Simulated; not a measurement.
**Cl2H5NSi2: a short trajectory**

What does Cl2H5NSi2 do in its first 20 fs with a Nosé-Hoover thermostat, with the temperature set to 1500 K?

Method: revPBE/def2-SVP with D3(BJ) dispersion; program: unnamed code, Gaussian basis.

## Step 1: The geometry

An earlier PBE0-D4 in a triple-zeta def2 set relaxation fixed the geometry.

SMILES `[SiH3]N[SiH](Cl)Cl`, 10 atoms, charge 0, spin multiplicity 1.

Atoms are counted from 1 here; the program's logs count them from 0.

Bond lengths: Si1–N2 1.736 Å, Si1–H6 1.486 Å, Si1–H7 1.483 Å, Si1–H8 1.486 Å, N2–Si3 1.697 Å, N2–H9 1.012 Å, Si3–Cl4 2.045 Å, Si3–Cl5 2.049 Å, Si3–H10 1.471 Å. Angles: N2–Si1–H6 111.5°, N2–Si1–H7 106.7°, N2–Si1–H8 110.6°, H6–Si1–H7 109.7°, H6–Si1–H8 108.1°, H7–Si1–H8 110.1°, Si1–N2–Si3 128.0°, Si1–N2–H9 116.2°, Si3–N2–H9 115.7°, N2–Si3–Cl4 110.1°, N2–Si3–Cl5 112.6°, N2–Si3–H10 109.5°, Cl4–Si3–Cl5 106.4°, Cl4–Si3–H10 110.0°, Cl5–Si3–H10 108.2°.

## Step 2: The run

Input file in.yaml:

```yaml
crystal:
  periodic: [false, false, false]
  atoms:
    - {symbol: Si, position_ang: [-0.432643, 1.542715, -0.208233]}
    - {symbol: N, position_ang: [0.595494, 0.163666, 0.025153]}
    - {symbol: Si, position_ang: [0.144941, -1.469159, 0.125151]}
    - {symbol: Cl, position_ang: [1.448910, -2.623765, -0.946914]}
    - {symbol: Cl, position_ang: [0.188259, -2.180232, 2.046223]}
    - {symbol: H, position_ang: [-0.446328, 2.421739, 0.990059]}
    - {symbol: H, position_ang: [-1.797040, 1.019851, -0.460608]}
    - {symbol: H, position_ang: [0.028779, 2.349561, -1.367353]}
    - {symbol: H, position_ang: [1.573581, 0.359590, 0.195084]}
    - {symbol: H, position_ang: [-1.220850, -1.635068, -0.395762]}
basis:
  gaussian: {orbitals: def2-SVP}
hamiltonian: {xc: {name: revPBE}, dispersion: d3bj}
md: {timestep: 1 fs, n_steps: 20, ensemble: nvt_nose_hoover, temperature: 1500, initial_velocities: maxwell_boltzmann, seed: 941}
```

Run with:

```sh
dft run in.yaml --threads 4 --pin off --events-out ev --progress --plain --max-ram 10444MiB
```

Log:

```text
Functional definition: revPBE
  name "revPBE"
  cite "Zhang & Yang, Phys. Rev. Lett. 80, 890 (1998) doi:10.1103/PhysRevLett.80.890"
  cite "Perdew, Burke & Ernzerhof, Phys. Rev. Lett. 77, 3865 (1996) doi:10.1103/PhysRevLett.77.3865"
  parameter kappa = 1.245
  parameter beta = 0.06672455060314922
  exchange = pbe_x(kappa = kappa, mu = beta*pi^2/3)
  correlation = pbe_c(beta = beta)
1244 factors; their error is unknown
mean field evaluation 1: about -42346.0559 eV, gradient 6.0e1 eV
mean field evaluation 2: about -42319.8006 eV, gradient 1.1e2 eV
mean field evaluation 4: about -42353.3179 eV, gradient 5.4e0 eV
mean field evaluation 8: about -42353.3025 eV, gradient 1.6e-1 eV
mean field evaluation 16: about -42353.3026 eV, gradient 4.3e-5 eV
mean field -42353.30258856 eV, -1556.4551620300 hartree, gradient 4.3e-5 eV, S^2 0.000000; 0 other end points of the search recorded, 0 dependent functions left out
the calculation of the forces begins
reference -42353.30263411 eV, -1556.4551637039 hartree; 37, 37 occupied and 74, 74 virtual orbitals, 1244 factors
md step     0: t =     0.00 fs  T =  1500.0 K  F+E_penalty+E_count = -42354.01615163 eV  E_kin = 1.551120 eV  conserved = -42352.46503165 eV  (26 SCF iters)
these checks for a lower state are left out or cut short: starts, cluster_reference, orbital_swaps, neighbouring_geometries, increment
1244 factors; their error is unknown
mean field -42353.24502497 eV, -1556.4530466070 hartree, gradient 2.2e-5 eV, S^2 0.000000; 0 other end points of the search recorded, 0 dependent functions left out
the calculation of the forces begins
reference -42353.24507091 eV, -1556.4530482954 hartree; 37, 37 occupied and 74, 74 virtual orbitals, 1244 factors
md step     1: t =     1.00 fs  T =  1443.1 K  F+E_penalty+E_count = -42353.95489060 eV  E_kin = 1.492258 eV  conserved = -42352.46263430 eV  (29 SCF iters, 3 dispersion substeps)
these checks for a lower state are left out or cut short: starts, cluster_reference, orbital_swaps, neighbouring_geometries, increment
1244 factors; their error is unknown
mean field -42353.03574203 eV, -1556.4453556008 hartree, gradient 2.3e-5 eV, S^2 0.000000; 0 other end points of the search recorded, 0 dependent functions left out
the calculation of the forces begins
reference -42353.03578835 eV, -1556.4453573031 hartree; 37, 37 occupied and 74, 74 virtual orbitals, 1244 factors
md step     2: t =     2.00 fs  T =  1245.0 K  F+E_penalty+E_count = -42353.74236800 eV  E_kin = 1.287404 eV  conserved = -42352.45497984 eV  (28 SCF iters, 3 dispersion substeps)
these checks for a lower state are left out or cut short: starts, cluster_reference, orbital_swaps, neighbouring_geometries, increment
1244 factors; their error is unknown
mean field evaluation 32: about -42352.8826 eV, gradient 2.2e-2 eV
mean field -42352.78719715 eV, -1556.4362217451 hartree, gradient 2.5e-5 eV, S^2 0.000000; 0 other end points of the search recorded, 0 dependent functions left out
the calculation of the forces begins
reference -42352.78724375 eV, -1556.4362234576 hartree; 37, 37 occupied and 74, 74 virtual orbitals, 1244 factors
md step     3: t =     3.00 fs  T =  1008.8 K  F+E_penalty+E_count = -42353.49169754 eV  E_kin = 1.043163 eV  conserved = -42352.44860260 eV  (28 SCF iters, 3 dispersion substeps)
these checks for a lower state are left out or cut short: starts, cluster_reference, orbital_swaps, neighbouring_geometries, increment
1244 factors; their error is unknown
mean field -42352.59795619 eV, -1556.4292672679 hartree, gradient 2.6e-5 eV, S^2 0.000000; 0 other end points of the search recorded, 0 dependent functions left out
the calculation of the forces begins
reference -42352.59800292 eV, -1556.4292689852 hartree; 37, 37 occupied and 74, 74 virtual orbitals, 1244 factors
md step     4: t =     4.00 fs  T =   826.8 K  F+E_penalty+E_count = -42353.30131476 eV  E_kin = 0.855025 eV  conserved = -42352.44645972 eV  (28 SCF iters, 3 dispersion substeps)
these checks for a lower state are left out or cut short: starts, cluster_reference, orbital_swaps, neighbouring_geometries, increment
1244 factors; their error is unknown
mean field -42352.50314654 eV, -1556.4257830775 hartree, gradient 2.7e-5 eV, S^2 0.000000; 0 other end points of the search recorded, 0 dependent functions left out
the calculation of the forces begins
reference -42352.50319324 eV, -1556.4257847939 hartree; 37, 37 occupied and 74, 74 virtual orbitals, 1244 factors
md step     5: t =     5.00 fs  T =   732.6 K  F+E_penalty+E_count = -42353.20516079 eV  E_kin = 0.757600 eV  conserved = -42352.44789034 eV  (29 SCF iters, 3 dispersion substeps)
these checks for a lower state are left out or cut short: starts, cluster_reference, orbital_swaps, neighbouring_geometries, increment
1244 factors; their error is unknown
mean field -42352.48119229 eV, -1556.4249762737 hartree, gradient 2.6e-5 eV, S^2 0.000000; 0 other end points of the search recorded, 0 dependent functions left out
the calculation of the forces begins
reference -42352.48123884 eV, -1556.4249779846 hartree; 37, 37 occupied and 74, 74 virtual orbitals, 1244 factors
md step     6: t =     6.00 fs  T =   707.1 K  F+E_penalty+E_count = -42353.18103063 eV  E_kin = 0.731150 eV  conserved = -42352.45043249 eV  (29 SCF iters, 3 dispersion substeps)
these checks for a lower state are left out or cut short: starts, cluster_reference, orbital_swaps, neighbouring_geometries, increment
1244 factors; their error is unknown
mean field evaluation 64: about -42352.4938 eV, gradient 2.4e-5 eV
mean field -42352.49384059 eV, -1556.4254410903 hartree, gradient 2.5e-5 eV, S^2 0.000000; 0 other end points of the search recorded, 0 dependent functions left out
the calculation of the forces begins
reference -42352.49388696 eV, -1556.4254427944 hartree; 37, 37 occupied and 74, 74 virtual orbitals, 1244 factors
md step     7: t =     7.00 fs  T =   717.5 K  F+E_penalty+E_count = -42353.19168574 eV  E_kin = 0.741974 eV  conserved = -42352.45056223 eV  (30 SCF iters, 3 dispersion substeps)
these checks for a lower state are left out or cut short: starts, cluster_reference, orbital_swaps, neighbouring_geometries, increment
1244 factors; their error is unknown
mean field -42352.53827646 eV, -1556.4270740785 hartree, gradient 2.2e-5 eV, S^2 0.000000; 0 other end points of the search recorded, 0 dependent functions left out
the calculation of the forces begins
reference -42352.53832267 eV, -1556.4270757766 hartree; 37, 37 occupied and 74, 74 virtual orbitals, 1244 factors
md step     8: t =     8.00 fs  T =   761.6 K  F+E_penalty+E_count = -42353.23530020 eV  E_kin = 0.787528 eV  conserved = -42352.44901280 eV  (28 SCF iters, 3 dispersion substeps)
these checks for a lower state are left out or cut short: starts, cluster_reference, orbital_swaps, neighbouring_geometries, increment
1244 factors; their error is unknown
mean field -42352.62939346 eV, -1556.4304225664 hartree, gradient 2.1e-5 eV, S^2 0.000000; 0 other end points of the search recorded, 0 dependent functions left out
the calculation of the forces begins
reference -42352.62943952 eV, -1556.4304242591 hartree; 37, 37 occupied and 74, 74 virtual orbitals, 1244 factors
md step     9: t =     9.00 fs  T =   845.7 K  F+E_penalty+E_count = -42353.32671268 eV  E_kin = 0.874487 eV  conserved = -42352.45397191 eV  (29 SCF iters, 3 dispersion substeps)
these checks for a lower state are left out or cut short: starts, cluster_reference, orbital_swaps, neighbouring_geometries, increment
1244 factors; their error is unknown
mean field -42352.69816970 eV, -1556.4329500467 hartree, gradient 2.2e-5 eV, S^2 0.000000; 0 other end points of the search recorded, 0 dependent functions left out
the calculation of the forces begins
reference -42352.69821563 eV, -1556.4329517346 hartree; 37, 37 occupied and 74, 74 virtual orbitals, 1244 factors
md step    10: t =    10.00 fs  T =   906.1 K  F+E_penalty+E_count = -42353.39643298 eV  E_kin = 0.936987 eV  conserved = -42352.46182345 eV  (30 SCF iters, 3 dispersion substeps)
these checks for a lower state are left out or cut short: starts, cluster_reference, orbital_swaps, neighbouring_geometries, increment
1244 factors; their error is unknown
mean field -42352.64720211 eV, -1556.4310770223 hartree, gradient 2.3e-5 eV, S^2 0.000000; 0 other end points of the search recorded, 0 dependent functions left out
the calculation of the forces begins
reference -42352.64724795 eV, -1556.4310787066 hartree; 37, 37 occupied and 74, 74 virtual orbitals, 1244 factors
md step    11: t =    11.00 fs  T =   860.9 K  F+E_penalty+E_count = -42353.34663531 eV  E_kin = 0.890233 eV  conserved = -42352.45948964 eV  (29 SCF iters, 3 dispersion substeps)
these checks for a lower state are left out or cut short: starts, cluster_reference, orbital_swaps, neighbouring_geometries, increment
1244 factors; their error is unknown
mean field evaluation 96: about -42352.5243 eV, gradient 1.5e-1 eV
mean field -42352.52431259 eV, -1556.4265609155 hartree, gradient 2.4e-5 eV, S^2 0.000000; 0 other end points of the search recorded, 0 dependent functions left out
the calculation of the forces begins
reference -42352.52435836 eV, -1556.4265625977 hartree; 37, 37 occupied and 74, 74 virtual orbitals, 1244 factors
md step    12: t =    12.00 fs  T =   755.1 K  F+E_penalty+E_count = -42353.22478888 eV  E_kin = 0.780786 eV  conserved = -42352.44781032 eV  (28 SCF iters, 3 dispersion substeps)
these checks for a lower state are left out or cut short: starts, cluster_reference, orbital_swaps, neighbouring_geometries, increment
1244 factors; their error is unknown
mean field -42352.50500127 eV, -1556.4258512378 hartree, gradient 2.5e-5 eV, S^2 0.000000; 0 other end points of the search recorded, 0 dependent functions left out
the calculation of the forces begins
reference -42352.50504701 eV, -1556.4258529186 hartree; 37, 37 occupied and 74, 74 virtual orbitals, 1244 factors
md step    13: t =    13.00 fs  T =   743.6 K  F+E_penalty+E_count = -42353.20609688 eV  E_kin = 0.768975 eV  conserved = -42352.44167601 eV  (29 SCF iters, 3 dispersion substeps)
these checks for a lower state are left out or cut short: starts, cluster_reference, orbital_swaps, neighbouring_geometries, increment
1244 factors; their error is unknown
mean field -42352.67856377 eV, -1556.4322295419 hartree, gradient 2.5e-5 eV, S^2 0.000000; 0 other end points of the search recorded, 0 dependent functions left out
the calculation of the forces begins
reference -42352.67860948 eV, -1556.4322312217 hartree; 37, 37 occupied and 74, 74 virtual orbitals, 1244 factors
md step    14: t =    14.00 fs  T =   904.2 K  F+E_penalty+E_count = -42353.37967208 eV  E_kin = 0.935046 eV  conserved = -42352.45008755 eV  (28 SCF iters, 3 dispersion substeps)
these checks for a lower state are left out or cut short: starts, cluster_reference, orbital_swaps, neighbouring_geometries, increment
1244 factors; their error is unknown
mean field -42352.92393965 eV, -1556.4412469391 hartree, gradient 2.3e-5 eV, S^2 0.000000; 0 other end points of the search recorded, 0 dependent functions left out
the calculation of the forces begins
reference -42352.92398536 eV, -1556.4412486189 hartree; 37, 37 occupied and 74, 74 virtual orbitals, 1244 factors
md step    15: t =    15.00 fs  T =  1130.0 K  F+E_penalty+E_count = -42353.62445879 eV  E_kin = 1.168541 eV  conserved = -42352.46258312 eV  (28 SCF iters, 3 dispersion substeps)
these checks for a lower state are left out or cut short: starts, cluster_reference, orbital_swaps, neighbouring_geometries, increment
1244 factors; their error is unknown
mean field evaluation 128: about -42353.0492 eV, gradient 2.2e-5 eV
mean field -42353.04921962 eV, -1556.4458508933 hartree, gradient 2.2e-5 eV, S^2 0.000000; 0 other end points of the search recorded, 0 dependent functions left out
the calculation of the forces begins
reference -42353.04926545 eV, -1556.4458525774 hartree; 37, 37 occupied and 74, 74 virtual orbitals, 1244 factors
md step    16: t =    16.00 fs  T =  1247.4 K  F+E_penalty+E_count = -42353.74871714 eV  E_kin = 1.289930 eV  conserved = -42352.46692242 eV  (28 SCF iters, 3 dispersion substeps)
these checks for a lower state are left out or cut short: starts, cluster_reference, orbital_swaps, neighbouring_geometries, increment
1244 factors; their error is unknown
mean field -42352.97410576 eV, -1556.4430905097 hartree, gradient 2.1e-5 eV, S^2 0.000000; 0 other end points of the search recorded, 0 dependent functions left out
the calculation of the forces begins
reference -42352.97415180 eV, -1556.4430922015 hartree; 37, 37 occupied and 74, 74 virtual orbitals, 1244 factors
md step    17: t =    17.00 fs  T =  1180.8 K  F+E_penalty+E_count = -42353.67245263 eV  E_kin = 1.221009 eV  conserved = -42352.46112734 eV  (29 SCF iters, 3 dispersion substeps)
these checks for a lower state are left out or cut short: starts, cluster_reference, orbital_swaps, neighbouring_geometries, increment
1244 factors; their error is unknown
mean field -42352.77136860 eV, -1556.4356400564 hartree, gradient 2.0e-5 eV, S^2 0.000000; 0 other end points of the search recorded, 0 dependent functions left out
the calculation of the forces begins
reference -42352.77141483 eV, -1556.4356417554 hartree; 37, 37 occupied and 74, 74 virtual orbitals, 1244 factors
1244 factors; their error is unknown
mean field evaluation 160: about -42352.7714 eV, gradient 1.9e-5 eV
mean field -42352.77136860 eV, -1556.4356400564 hartree, gradient 2.0e-5 eV, S^2 0.000000; 1 other end points of the search recorded, 0 dependent functions left out
the calculation of the forces begins
reference -42352.77141483 eV, -1556.4356417554 hartree; 37, 37 occupied and 74, 74 virtual orbitals, 1244 factors
md step    18: t =    18.00 fs  T =   994.7 K  F+E_penalty+E_count = -42353.46900736 eV  E_kin = 1.028563 eV  conserved = -42352.45156785 eV  (28 SCF iters, 3 dispersion substeps)
these checks for a lower state are left out or cut short: starts, cluster_reference, orbital_swaps, neighbouring_geometries, increment
1244 factors; their error is unknown
mean field -42352.57345159 eV, -1556.4283667406 hartree, gradient 2.2e-5 eV, S^2 0.000000; 0 other end points of the search recorded, 0 dependent functions left out
the calculation of the forces begins
reference -42352.57349804 eV, -1556.4283684476 hartree; 37, 37 occupied and 74, 74 virtual orbitals, 1244 factors
md step    19: t =    19.00 fs  T =   808.4 K  F+E_penalty+E_count = -42353.27165799 eV  E_kin = 0.835949 eV  conserved = -42352.44808899 eV  (30 SCF iters, 3 dispersion substeps)
these checks for a lower state are left out or cut short: starts, cluster_reference, orbital_swaps, neighbouring_geometries, increment
1244 factors; their error is unknown
mean field -42352.43729008 eV, -1556.4233628976 hartree, gradient 2.4e-5 eV, S^2 0.000000; 0 other end points of the search recorded, 0 dependent functions left out
the calculation of the forces begins
reference -42352.43733670 eV, -1556.4233646106 hartree; 37, 37 occupied and 74, 74 virtual orbitals, 1244 factors
1244 factors; their error is unknown
mean field evaluation 192: about -42352.4373 eV, gradient 7.4e-4 eV
mean field -42352.43729008 eV, -1556.4233628976 hartree, gradient 2.4e-5 eV, S^2 0.000000; 1 other end points of the search recorded, 0 dependent functions left out
the calculation of the forces begins
reference -42352.43733670 eV, -1556.4233646106 hartree; 37, 37 occupied and 74, 74 virtual orbitals, 1244 factors
md step    20: t =    20.00 fs  T =   678.3 K  F+E_penalty+E_count = -42353.13707366 eV  E_kin = 0.701429 eV  conserved = -42352.44913351 eV  (30 SCF iters, 3 dispersion substeps)
Total energy: -42353.13712027 eV, -1556.4490811825 hartree
Atom 0 at    -0.386038     1.583385    -0.246653 Å, force     2.250844     1.709780     0.084419 eV/Å
Atom 1 at     0.564432     0.113565     0.047348 Å, force    -1.125009    -1.505512     0.339660 eV/Å
Atom 2 at     0.028894    -1.572704     0.194989 Å, force     0.582308     0.795473    -0.721127 eV/Å
Atom 3 at     1.523928    -2.547773    -1.055586 Å, force    -0.943198     0.262795     0.749900 eV/Å
Atom 4 at     0.175696    -2.175912     2.140453 Å, force     0.061006    -0.422176     0.491430 eV/Å
Atom 5 at    -0.540973     2.653964     1.049844 Å, force     0.291312    -1.338516    -1.484251 eV/Å
Atom 6 at    -1.740589     1.179487    -0.633234 Å, force    -0.640384    -0.090702    -0.262565 eV/Å
Atom 7 at     0.540302     2.287315    -1.448301 Å, force    -1.354617    -0.505942     1.316952 eV/Å
Atom 8 at     1.420760    -0.171200    -0.424536 Å, force     0.830073     1.266039    -0.395595 eV/Å
Atom 9 at    -1.371378    -1.810338    -0.258256 Å, force     0.047664    -0.171239    -0.118823 eV/Å
Dipole moment:    -0.201677     0.125868    -0.121142 e Å
```

It took 27 s on 4 threads of Arm Neoverse V1, shared host.

## Step 3: The trajectory

Step by step, with energies from the first frame:

| time (fs) | T (K) | potential (meV) | conserved (meV) | Si1–H6 (Å) |
| --- | --- | --- | --- | --- |
| 0.0 | 1500 | 0.0 | 0.00 | 1.486 |
| 1.0 | 1443 | 61.3 | 2.40 | 1.548 |
| 2.0 | 1245 | 273.8 | 10.05 | 1.605 |
| 3.0 | 1009 | 524.5 | 16.43 | 1.651 |
| 4.0 | 827 | 714.8 | 18.57 | 1.679 |
| 5.0 | 733 | 811.0 | 17.14 | 1.690 |
| 6.0 | 707 | 835.1 | 14.60 | 1.680 |
| 7.0 | 718 | 824.5 | 14.47 | 1.652 |
| 8.0 | 762 | 780.9 | 16.02 | 1.606 |
| 9.0 | 846 | 689.4 | 11.06 | 1.547 |
| 10.0 | 906 | 619.7 | 3.21 | 1.482 |
| 11.0 | 861 | 669.5 | 5.54 | 1.420 |
| 12.0 | 755 | 791.4 | 17.22 | 1.375 |
| 13.0 | 744 | 810.1 | 23.36 | 1.359 |
| 14.0 | 904 | 636.5 | 14.94 | 1.376 |
| 15.0 | 1130 | 391.7 | 2.45 | 1.422 |
| 16.0 | 1247 | 267.4 | -1.89 | 1.485 |
| 17.0 | 1181 | 343.7 | 3.90 | 1.552 |
| 18.0 | 995 | 547.1 | 13.46 | 1.612 |
| 19.0 | 808 | 744.5 | 16.94 | 1.659 |
| 20.0 | 678 | 879.1 | 15.90 | 1.689 |

Positions (Å) and forces (eV/Å) at 20.0 fs:

```xyz
10

Si   -0.386    1.583   -0.247    2.251    1.710    0.084
N     0.564    0.114    0.047   -1.125   -1.506    0.340
Si    0.029   -1.573    0.195    0.582    0.795   -0.721
Cl    1.524   -2.548   -1.056   -0.943    0.263    0.750
Cl    0.176   -2.176    2.140    0.061   -0.422    0.491
H    -0.541    2.654    1.050    0.291   -1.339   -1.484
H    -1.741    1.179   -0.633   -0.640   -0.091   -0.263
H     0.540    2.287   -1.448   -1.355   -0.506    1.317
H     1.421   -0.171   -0.425    0.830    1.266   -0.396
H    -1.371   -1.810   -0.258    0.048   -0.171   -0.119
```

## Step 4: Outcome

| quantity | value |
| --- | --- |
| length | 20 steps of 1.0 fs |
| temperature, first and last frame | 1500, 678 K |
| temperature, second half | mean 928 K, from 678 to 1247 K |
| swing of the potential | 879 meV |
| largest change of the conserved energy | 23.36 meV |
| range of Si1–H6 | 1.359 to 1.690 Å |

What this shows: From 1500 K at the start the temperature swings between 678 and 1500 K: with 10 atoms it has no steady value yet; energy flows between kinetic and potential parts, and any thermostat adds or takes heat. The conserved energy moves by 23.36 meV, 2.7 % of the potential's swing, so the step is short enough for this stretch. Si1–H6 swings most, by 0.33 Å; no bond breaks. A run of 20 fs gives no averages.
